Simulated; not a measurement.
**Ta2Se: relaxation**

The task, for Ta2Se: relax the crystal.

Method: DFT r2SCAN, scalar-relativistic, plane waves, PAW.

1 further run of the same task is left out (for a known fault of the program).

### 1 Starting point

It takes space group P4/nmm (No. 129, tetragonal). Conventional cell: a = 3.375 Å, b = 3.375 Å, c = 9.832 Å, α = 90.00°, β = 90.00°, γ = 90.00°. Ta (site symmetry 4mm) is surrounded by 4 Se at 2.67 Å and 4 Ta at 2.90 Å. Around Ta (site symmetry 4mm) lie 9 Ta at 2.83 to 3.17 Å and 1 Se at 2.84 Å. Se (site symmetry 4mm) is surrounded by 5 Ta at 2.67 to 2.84 Å.

Coordinates:

```xyz
6
Lattice="3.3750 0.0000 0.0000 0.0000 3.3750 0.0000 0.0000 0.0000 9.8320" Properties=species:S:1:pos:R:3 pbc="T T T"
Ta    1.6875    0.0000    7.4261
Ta    0.0000    1.6875    2.4059
Ta    1.6875    0.0000    0.7630
Ta    0.0000    1.6875    9.0690
Se    1.6875    0.0000    3.6034
Se    0.0000    1.6875    6.2286
```

The structure comes from the Crystallography Open Database.

### 2 Probe: one point at the start

input.yaml

```yaml
crystal:
  lattice:
    - [3.375, 0.0, 0.0]
    - [0.0, 3.375, 0.0]
    - [0.0, 0.0, 9.832]
  atoms:
    - { symbol: Ta, position: [0.5, 0.0, 0.7553] }
    - { symbol: Ta, position: [0.0, 0.5, 0.2447] }
    - { symbol: Ta, position: [0.5, 0.0, 0.0776] }
    - { symbol: Ta, position: [0.0, 0.5, 0.9224] }
    - { symbol: Se, position: [0.5, 0.0, 0.3665] }
    - { symbol: Se, position: [0.0, 0.5, 0.6335] }
basis:
  ecutwfc: 500
kpoints:
  mp_grid: { grid: [6, 6, 2] }
hamiltonian:
  xc: r2scan
scf:
  occupations: { method: gaussian, width: 0.1 }
output:
  forces: true
  stress: true
  eigenvalues: true
```

Command:

```sh
$ dft run input.yaml --threads 2 --pin off --max-ram 5120MiB --backend cpu --events-out ev --progress --plain --runs-dir out
```

What it wrote (excerpt; [...] marks lines left out):

```text
Warning: RAYON_NUM_THREADS=2 ignored (pool sized by the plan → 2); use --threads N
[...]
Pseudopotentials: kind: paw
Pseudopotential: Ta, paw, valence charge 13, recommended cutoff 500 eV (meta_gga), Ta.paw
Pseudopotential: Se, paw, valence charge 16, recommended cutoff 500 eV (meta_gga), Se.paw
Functional definition: r2SCAN
[...]
Crystal: 6 atoms, lattice volume = 111.993 Å³
Basis set: ecut = 500 eV, 2835 PW (Γ), exchange–correlation on 100×100×288 points (64 copies of the dense FFT grid, shifted against one another)
Bands: 51, of which v1, the nominal top of the filled ones, is band 42 counted from 1 (41 counted from 0)
Symmetry: 16 space group operations
Space group: P4/nmm (ITA 129), of the structure as read, at distance tolerance 4.8e-5 Å
k-points: 20 of 72
[...]
SCF iter   1: F=—  HF=-50736.530975 eV  |F-HF|=—  |Δ(HF+E_count)|=         —  Δρ=8.32e-3  dr2=1.24e-1  dr2_τ=8.59e-2  ethr=1.77e-3  ⟨swp⟩=6.0  Hψ=3848  notcnv=0
[...]
SCF iter   9: F=-50736.644333 eV  HF=-50736.644333 eV  |F-HF|=3.67e-9  |Δ(HF+E_count)|=   8.41e-8  Δρ=4.38e-6  dr2=2.40e-8  dr2_τ=1.30e-9  ethr=1.19e-10  ⟨swp⟩=10.3  Hψ=4098  notcnv=0
[...]
SCF converged after 9 iterations
Free energy (F): -50736.644333 eV
[...]
E sigma→0 (E₀):  -50736.638899 eV
Entropy (-TS):   -0.010868 eV (-1.811 meV/atom)
Fermi energy:    16.925040 eV
[...]
--- Forces (eV/Å), atoms counted from 1 ---
  atom   1  Ta     0.00000000     0.00000000     0.18566138
  atom   2  Ta     0.00000000     0.00000000    -0.18566138
  atom   3  Ta     0.00000000     0.00000000    -0.03269829
  atom   4  Ta     0.00000000     0.00000000     0.03269829
  atom   5  Se    -0.00000000     0.00000000    -0.16163646
  atom   6  Se    -0.00000000     0.00000000     0.16163646
[...]
--- Stress (GPa, compression-positive) ---
        0.921145       0.000000       0.000000
        0.000000       0.921145       0.000000
        0.000000       0.000000       0.582607
  P = ⅓ Tr σ = 0.8083 GPa (8.083 kbar)
--- Band table (eV; the first three rows and the last of 20) ---
[...]
```

It took 7.2 s on 2 threads of Intel Xeon Platinum 8488C (Sapphire Rapids), shared host; peak memory 0.76 GiB.

Read-out: pressure 0.8 GPa, largest force 0.19 eV/Å, gap on this mesh none (metal). The gap decides the next run's mesh: 10×10×4 points.

[end of part 1 of 2]
